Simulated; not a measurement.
# PbF2: stress in a strained cell

Aim: deform PbF2 (equal xx and yy strain of -1 %) and compute stress, forces and field gradients with LAPW, PAW and all-electron datasets made for the crystal.

Program: an electronic-structure code. Level of theory: DFT LDA, scalar-relativistic. These are calculated values, not measurements.

**1. Starting point**

The structure is cubic, space group Fm-3m (No. 225). The conventional cell has a = 5.940 Å, b = 5.940 Å, c = 5.940 Å, α = 90.00°, β = 90.00°, γ = 90.00°. Around Pb (site symmetry m-3m) lie 8 F at 2.57 Å. F (site symmetry -43m) is surrounded by 4 Pb at 2.57 Å.

As a file:

```xyz
3
Lattice="0.0000 2.9699 2.9699 2.9699 0.0000 2.9699 2.9699 2.9699 0.0000" Properties=species:S:1:pos:R:3 pbc="T T T"
Pb    0.0000    0.0000    0.0000
F     1.4849    1.4849    1.4849
F     4.4548    4.4548    4.4548
```

Atoms are numbered in the order of the input: Pb1, F2, F3.

**2. The deformed structure**

Space group Fm-3m before, I4/mmm after.

**3. LAPW, all electrons**

The input, input.yaml:

```yaml
crystal:
  lattice:
    - [0.0, 2.9401515, 2.96985]
    - [2.9401515, 0.0, 2.96985]
    - [2.9401515, 2.9401515, 0.0]
  atoms:
    - { symbol: Pb, position: [0.0, 0.0, 0.0] }
    - { symbol: F, position: [0.25, 0.25, 0.25] }
    - { symbol: F, position: [0.75, 0.75, 0.75] }
kpoints:
  mp_grid: { grid: [7, 7, 7] }
  band_path:
    path:
      - [0.0, 0.0, 0.0]
      - [0.0, 0.5, 0.5]
      - [0.25, 0.75, 0.5]
      - [0.0, 0.5, 0.0]
      - [0.0, 0.0, 0.0]
      - [0.5, 0.5, 0.0]
      - [0.3725125, 0.6274875, 0.0]
      - [-0.3725125, 0.3725125, 0.0]
      - [0.0, 0.0, 0.0]
    npoints: 5
scf:
  occupations: { method: fermi_dirac, width: 0.03 }
hamiltonian:
  xc: lda
  pseudopotentials: { kind: all_electron, lapw: { basis_error: 0.0005 } }
output:
  forces: true
  stress: true
  eigenvalues: true
```

Command:

```bash
> dft run input.yaml --threads 1 --pin off --max-ram 4096MiB --backend cpu --events-out ev --progress --plain --runs-dir out
```

Output:

```text
LAPW: plane waves up to 8.629 Å⁻¹, error target 5.0e-4 eV per atom; small_component_spin mean_spin; F in spheres of 1.146 Å, 7 of its electrons in bands, Dirac shells []; Pb in spheres of 1.409 Å, 46 of its electrons in bands, Dirac shells []
Engine: dft
Pseudopotentials: kind: all_electron
Pseudopotential: Pb, LAPW, valence charge 46, Koelling and Harmon's equation, gaussian nucleus
Pseudopotential: F, LAPW, valence charge 7, Koelling and Harmon's equation, gaussian nucleus
Functional definition: SPW92
  exchange = slater_x
  correlation = pw_c
Crystal: 3 atoms, lattice volume = 51.346 Å³
Basis set: ecut = 283.70845263180723 eV, 537 PW (Γ), exchange–correlation at level 2
Bands: 36, of which v1, the nominal top of the filled ones, is band 30 counted from 1 (29 counted from 0)
Symmetry: 16 space group operations
Space group: I4/mmm (ITA 139), of the structure as read, at distance tolerance 3.7e-5 Å
k-points: 40 of 343
Non-local potential: Pb, projectors of the file, none
Non-local potential: F, projectors of the file, none
Initial density: superposition of atomic densities (chi_scale 0.1, normalization cell, long waves kept (reshape's long-wave potential 0.00 eV rms))
Initial wavefunctions: plane waves of lowest kinetic energy (no species holds an atomic orbital)
Functional: x = slater, c = lda
iter 1 solved again at ethr=3.14e-3 eV; its pass at ethr=1.00e-1 eV (dr2=1.88e0 eV) is discarded
SCF iter   1: F=—  HF=-573174.385764 eV  |F-HF|=—  |Δ(HF+E_count)|=         —  Δρ=5.03e-2  dr2=1.88e0  ethr=3.14e-3  ⟨swp⟩=2.0  Hψ=8372  notcnv=0
preconditioner: auto → none  [insulator: Δε(μ)=5.407 eV  Ē_g=20.076 eV  σ=0.030 eV  W_gap=1.00  n_scr=14 (ndim 8)  ℏωp=27.4 eV  f_vac=0.184  D(μ)=0.00/eV (n_scr^D=0)  ε∞_Penn≈2.9]
iter 2 solved again at ethr=9.19e-5 eV; its pass at ethr=3.14e-3 eV (dr2=5.51e-2 eV) is discarded
SCF iter   2: F=—  HF=-573173.186484 eV  |F-HF|=—  |Δ(HF+E_count)|=    1.20e0  Δρ=1.10e-2  dr2=5.51e-2  ethr=9.19e-5  ⟨swp⟩=2.0  Hψ=7577  notcnv=0
SCF iter   3: F=—  HF=-573172.626601 eV  |F-HF|=—  |Δ(HF+E_count)|=   5.60e-1  Δρ=1.05e-2  dr2=8.60e-2  ethr=9.18e-5  ⟨swp⟩=3.0  Hψ=4831  notcnv=0
SCF iter   4: F=—  HF=-573172.598162 eV  |F-HF|=—  |Δ(HF+E_count)|=         —  Δρ=1.69e-3  dr2=2.09e-3  ethr=9.18e-5  ⟨swp⟩=2.0  Hψ=4308  notcnv=0
the basis was enlarged: its passes take 64.6 KiB over the memory plan, 1 of 1 planned eigensolver slots
SCF iter   5: F=—  HF=-573172.595439 eV  |F-HF|=—  |Δ(HF+E_count)|=   2.72e-3  Δρ=7.31e-4  dr2=3.88e-4  ethr=3.48e-6  ⟨swp⟩=2.0  Hψ=4160  notcnv=0
SCF iter   6: F=—  HF=-573172.594981 eV  |F-HF|=—  |Δ(HF+E_count)|=   4.58e-4  Δρ=2.21e-4  dr2=3.69e-5  ethr=6.46e-7  ⟨swp⟩=3.0  Hψ=4318  notcnv=0
SCF iter   7: F=—  HF=-573172.594961 eV  |F-HF|=—  |Δ(HF+E_count)|=   2.00e-5  Δρ=3.68e-5  dr2=1.01e-6  ethr=6.15e-8  ⟨swp⟩=2.0  Hψ=4160  notcnv=0
SCF iter   8: F=-573172.594960 eV  HF=-573172.594960 eV  |F-HF|=1.00e-8  |Δ(HF+E_count)|=   4.47e-7  Δρ=3.74e-6  dr2=1.04e-8  ethr=1.69e-9  ⟨swp⟩=2.0  Hψ=4160  notcnv=0
SCF 1 converged in 8 iterations: F = -573172.594960 eV  dr2 = 1.04e-8
NSCF: frozen V_eff on 41 k-points
SCF converged after 8 iterations
Free energy (F): -573172.594960 eV
Harris-Foulkes:  -573172.594960 eV  (|F-HF|=1.00e-8)
Internal energy: -573172.594960 eV  (E = F + TS)
E sigma→0 (E₀):  -573172.594960 eV
Fermi energy:    9.698583 eV
--- Per-component energies (eV) ---
  E_band       = -6264.291071
  E_kinetic    = 659826.638575
  E_xc         = -10808.883047
  E_electrostatic = -1222190.350488  (all electrons and nuclei)
  E_smearing   = -0.000000  (= −TS)
  E_closure    = 0.000000  (closes the sum)
  E_atoms      = -573156.641156  (free atoms, spherical and without spin; not in F)
  Σ components = -573172.594960   (vs F -573172.594960, Δ=0.00e0)
  Basis errors (estimates in eV, not in F): energy 1.8e-4 per atom: plane waves 1.6e-4 (9.5e-5 summed), levels above the bands 4.2e-176, relativity 5.2e-9, radial functions 1.7e-5, core shells 9.4e-9; eigenvalues (radial functions only) 9.4e-6; not estimated: angular momenta, meshes, grids; target (lapw.basis_error) 5.0e-4; muffin-tin radii F 1.146 Å, Pb 1.409 Å
--- Forces (eV/Å), atoms counted from 1 ---
  atom   1  Pb    -0.00000000     0.00000000    -0.00000000
  atom   2  F      0.00000000     0.00000000    -0.00000000
  atom   3  F     -0.00000000     0.00000000     0.00000000
  max |Σ_I F_I| component: 6.94e-18 eV/Å
--- Stress (GPa, compression-positive) ---
       -3.370251       0.000000      -0.000000
        0.000000      -3.370251      -0.000000
       -0.000000      -0.000000      -3.931736
  P = ⅓ Tr σ = -3.5574 GPa (-35.574 kbar)
--- Band table (eV; the first three rows and the last of 40) ---
  k-point 0: bands = ["-386.6807", "-386.6804", "-386.6758", "-386.6755", "-386.6755", "-129.4808", "-118.6103", "-118.6103", "-118.6100", "-118.6075", "-118.6075", "-118.6074", "-118.6040", "-71.1874", "-71.1874", "-71.1844", "-13.2743", "-12.5797", "-6.7547", "-6.7482", "-6.7482", "-6.6701", "-6.6680", "2.8192", "4.9693", "4.9693", "4.9908", "5.4328", "5.5045", "5.5045", "14.1350", "14.1350", "14.1787", "17.8450", "22.3517", "22.5544"]
  k-point 1: bands = ["-386.6807", "-386.6804", "-386.6758", "-386.6755", "-386.6755", "-129.4808", "-118.6103", "-118.6103", "-118.6100", "-118.6075", "-118.6075", "-118.6074", "-118.6040", "-71.1874", "-71.1874", "-71.1844", "-13.2307", "-12.6196", "-6.7436", "-6.7392", "-6.7029", "-6.6702", "-6.6678", "2.4658", "4.8097", "4.9277", "4.9346", "5.4273", "5.4696", "6.0168", "13.4696", "14.3132", "14.3365", "19.0038", "21.8434", "22.0122"]
  k-point 2: bands = ["-386.6807", "-386.6804", "-386.6758", "-386.6755", "-386.6755", "-129.4808", "-118.6103", "-118.6103", "-118.6100", "-118.6075", "-118.6075", "-118.6074", "-118.6040", "-71.1875", "-71.1874", "-71.1844", "-13.1203", "-12.7182", "-6.7299", "-6.7263", "-6.6630", "-6.6600", "-6.6007", "1.8802", "4.5748", "4.8256", "4.8368", "5.3648", "5.3913", "6.8650", "12.7080", "14.7239", "14.7279", "20.3242", "21.2571", "21.3814"]
  k-point 39: bands = ["-386.6807", "-386.6804", "-386.6758", "-386.6755", "-386.6755", "-129.4808", "-118.6103", "-118.6103", "-118.6100", "-118.6075", "-118.6075", "-118.6074", "-118.6040", "-71.1875", "-71.1875", "-71.1845", "-12.9556", "-12.8458", "-6.7036", "-6.6542", "-6.6489", "-6.6316", "-6.5067", "0.9226", "3.8504", "3.9203", "5.7208", "5.8838", "5.8974", "7.4677", "12.1496", "14.7439", "15.3602", "16.5211", "22.0224", "23.6821"]
```

Wall time 28 s (1 thread of Arm Neoverse V1, shared host); peak memory 0.4 GiB.

Read from it: pressure -3.56 GPa; gap 4.23 eV.

**4. Frozen-core PAW**

The input, input.yaml:

```yaml
crystal:
  lattice:
    - [0.0, 2.9401515, 2.96985]
    - [2.9401515, 0.0, 2.96985]
    - [2.9401515, 2.9401515, 0.0]
  atoms:
    - { symbol: Pb, position: [0.0, 0.0, 0.0] }
    - { symbol: F, position: [0.25, 0.25, 0.25] }
    - { symbol: F, position: [0.75, 0.75, 0.75] }
kpoints:
  mp_grid: { grid: [7, 7, 7] }
scf:
  occupations: { method: fermi_dirac, width: 0.03 }
hamiltonian:
  xc: lda
  pseudopotentials: { kind: paw }
output:
  forces: true
  stress: true
  eigenvalues: true
  efg: { contact_densities: true }
```

Command:

```bash
> dft run input.yaml --threads 1 --pin off --max-ram 4096MiB --backend cpu --events-out ev --progress --plain --runs-dir out
```

Output:

```text
Pb: output.efg is read without spin–orbit coupling, which moves field gradients at and beside such atoms by some per cent and up to a factor of two; PAW files take it under magnetization.noncollinear and magnetization.spin_orbit
[... 1 set-up line as earlier in the session ...]
Pseudopotentials: kind: paw
Pseudopotential: Pb, paw, valence charge 14, recommended cutoff 420 eV (normal)
Pseudopotential: F, paw, valence charge 7, recommended cutoff 420 eV (normal)
[... 3 set-up lines as earlier in the session ...]
Crystal: 3 atoms, lattice volume = 51.346 Å³
Basis set: ecut = 420 eV, 965 PW (Γ)
Bands: 18, of which v1, the nominal top of the filled ones, is band 14 counted from 1 (13 counted from 0)
[... 2 set-up lines as earlier in the session ...]
k-points: 40 of 343
Non-local potential: Pb, projectors of the file, l = 0: 2, l = 1: 2, l = 2: 2, l = 3: 2
Non-local potential: F, projectors of the file, l = 0: 2, l = 1: 2, l = 2: 1
PAW form: soft (Blöchl's): semilocal exchange-correlation on the pseudo side does not see the compensation charge
PAW frozen core: Pb, regenerated for the run's functional, and the local potential with it (the file was generated under x = pbe(κ = 0.804, μ = 0.2195149727645171), c = pbe(β = 0.06672455060314922))
PAW frozen core: F, regenerated for the run's functional, and the local potential with it (the file was generated under x = pbe(κ = 0.804, μ = 0.2195149727645171), c = pbe(β = 0.06672455060314922))
PAW one-centre angular grid: Pb, 590 points (default); XC on 64 Gauss nodes
PAW one-centre angular grid: F, 110 points (default); XC on 64 Gauss nodes
Initial density: superposition of atomic densities (neutral atoms: chi_scale 0, normalization atom), corrected by the library's trained network
Initial wavefunctions: pseudopotential atomic-orbital guess
[... 1 set-up line as earlier in the session ...]
SCF iter   1: F=—  HF=-13191.279704 eV  |F-HF|=—  |Δ(HF+E_count)|=         —  Δρ=1.94e-2  dr2=1.48e-1  ethr=1.77e-3  ⟨swp⟩=6.0  Hψ=3674  notcnv=0
preconditioner: auto → none  [insulator: Δε(μ)=4.052 eV  Ē_g=16.772 eV  σ=0.030 eV  W_gap=1.00  n_scr=14 (ndim 8)  ℏωp=27.4 eV  f_vac=0.131  D(μ)=0.00/eV (n_scr^D=0)  ε∞_Penn≈3.7]
SCF iter   2: F=—  HF=-13191.256826 eV  |F-HF|=—  |Δ(HF+E_count)|=   2.29e-2  Δρ=1.44e-2  dr2=6.22e-2  ethr=5.30e-4  ⟨swp⟩=2.0  Hψ=1761  notcnv=0
SCF iter   3: F=—  HF=-13191.239012 eV  |F-HF|=—  |Δ(HF+E_count)|=   1.78e-2  Δρ=1.44e-3  dr2=5.50e-4  ethr=2.22e-4  ⟨swp⟩=2.1  Hψ=1320  notcnv=0
SCF iter   4: F=—  HF=-13191.238765 eV  |F-HF|=—  |Δ(HF+E_count)|=   2.47e-4  Δρ=3.33e-4  dr2=2.19e-5  ethr=1.97e-6  ⟨swp⟩=2.2  Hψ=1349  notcnv=0
SCF iter   5: F=—  HF=-13191.238755 eV  |F-HF|=—  |Δ(HF+E_count)|=   1.04e-5  Δρ=4.07e-5  dr2=9.73e-7  ethr=7.82e-8  ⟨swp⟩=2.7  Hψ=1282  notcnv=0
SCF iter   6: F=-13191.238754 eV  HF=-13191.238754 eV  |F-HF|=7.09e-11  |Δ(HF+E_count)|=   4.05e-7  Δρ=9.26e-6  dr2=2.19e-8  ethr=3.57e-10  ⟨swp⟩=6.4  Hψ=3334  notcnv=0
SCF 1 converged in 6 iterations: F = -13191.238754 eV  dr2 = 2.19e-8
SCF converged after 6 iterations
Free energy (F): -13191.238754 eV
Harris-Foulkes:  -13191.238754 eV  (|F-HF|=7.09e-11)
Internal energy: -13191.238754 eV  (E = F + TS)
E sigma→0 (E₀):  -13191.238754 eV
Fermi energy:    6.926787 eV
--- Per-component energies (eV) ---
  E_band       = -128.553762
  E_kinetic    = 695.191155
  E_local      = -2238.914963  (includes V_loc(G=0)·N_el)
  E_nonlocal   = 505.668797
  E_hartree    = 853.955970
  E_xc         = -375.736975
  E_vxc        = -335.965899  (∫ρ·V_xc dr)
  E_paw        = -10472.699053  (= ΣΔE_a)
  E_vpaw       = -462.451647  (= ΣTr[D̂ρ^β])
  E_aug_tail   = 0.004021  (compensation charges beyond the density's cutoff)
  E_ewald      = -2158.856498
  E_core_change = 0.148790  (= ΣΔE_core)
  E_smearing   = -0.000000  (= −TS)
  E_closure    = 0.000000  (closes the sum)
  Σ components = -13191.238754   (vs F -13191.238754, Δ=0.00e0)
--- Forces (eV/Å), atoms counted from 1 ---
  atom   1  Pb     0.00000000     0.00000000     0.00000000
  atom   2  F     -0.00000000     0.00000000     0.00000000
  atom   3  F      0.00000000    -0.00000000    -0.00000000
  max |Σ_I F_I| component: 2.78e-17 eV/Å
--- Stress (GPa, compression-positive) ---
       -3.403388       0.000000      -0.000000
        0.000000      -3.403388      -0.000000
       -0.000000      -0.000000      -3.965372
  P = ⅓ Tr σ = -3.5907 GPa (-35.907 kbar)
--- PAW observables at the nuclei: V_zz in 10²¹ V/m², potentials from the cell's mean, atoms counted from 1 ---
  atom   1  Pb V_zz =    -0.566501   η = 0.0000   by run symmetry: allowed
            electrostatic potential = -17476.871919 V   contact ρ = 16469531.853740 e/Å³
  atom   2  F  V_zz =    +0.207915   η = 0.0000   by run symmetry: allowed
            electrostatic potential = -740.083934 V   contact ρ = 3086.371088 e/Å³
  atom   3  F  V_zz =    +0.207915   η = 0.0000   by run symmetry: allowed
            electrostatic potential = -740.083934 V   contact ρ = 3086.371088 e/Å³
--- Band table (eV; the first three rows and the last of 40) ---
  k-point 0: bands = ["-16.0480", "-15.3527", "-9.5246", "-9.5177", "-9.5177", "-9.4402", "-9.4376", "0.0474", "2.1961", "2.1961", "2.2177", "2.6587", "2.7301", "2.7301", "11.3631", "11.3631", "11.4071", "15.0673"]
  k-point 1: bands = ["-16.0043", "-15.3927", "-9.5134", "-9.5087", "-9.4725", "-9.4403", "-9.4374", "-0.3066", "2.0356", "2.1541", "2.1610", "2.6533", "2.6954", "3.2423", "10.6978", "11.5411", "11.5645", "16.2262"]
  k-point 2: bands = ["-15.8939", "-15.4914", "-9.4996", "-9.4959", "-9.4330", "-9.4296", "-9.3702", "-0.8930", "1.8017", "2.0519", "2.0632", "2.5906", "2.6171", "4.0890", "9.9370", "11.9513", "11.9555", "17.5488"]
  k-point 39: bands = ["-15.7290", "-15.6190", "-9.4732", "-9.4237", "-9.4191", "-9.4011", "-9.2764", "-1.8515", "1.0770", "1.1466", "2.9465", "3.1088", "3.1225", "4.6900", "9.3839", "11.9704", "12.5858", "13.7483"]
```

Wall time 3.7 s (1 thread of Arm Neoverse V1, shared host); peak memory 0.37 GiB.

This run gives: pressure -3.59 GPa; gap on the k mesh 4.27 eV (an odd mesh misses the zone boundary); Vzz Pb1 -0.57 (η = 0.00), F2 0.21 (η = 0.00) (10²¹ V/m²).

(Continued in part 2 of 2.)
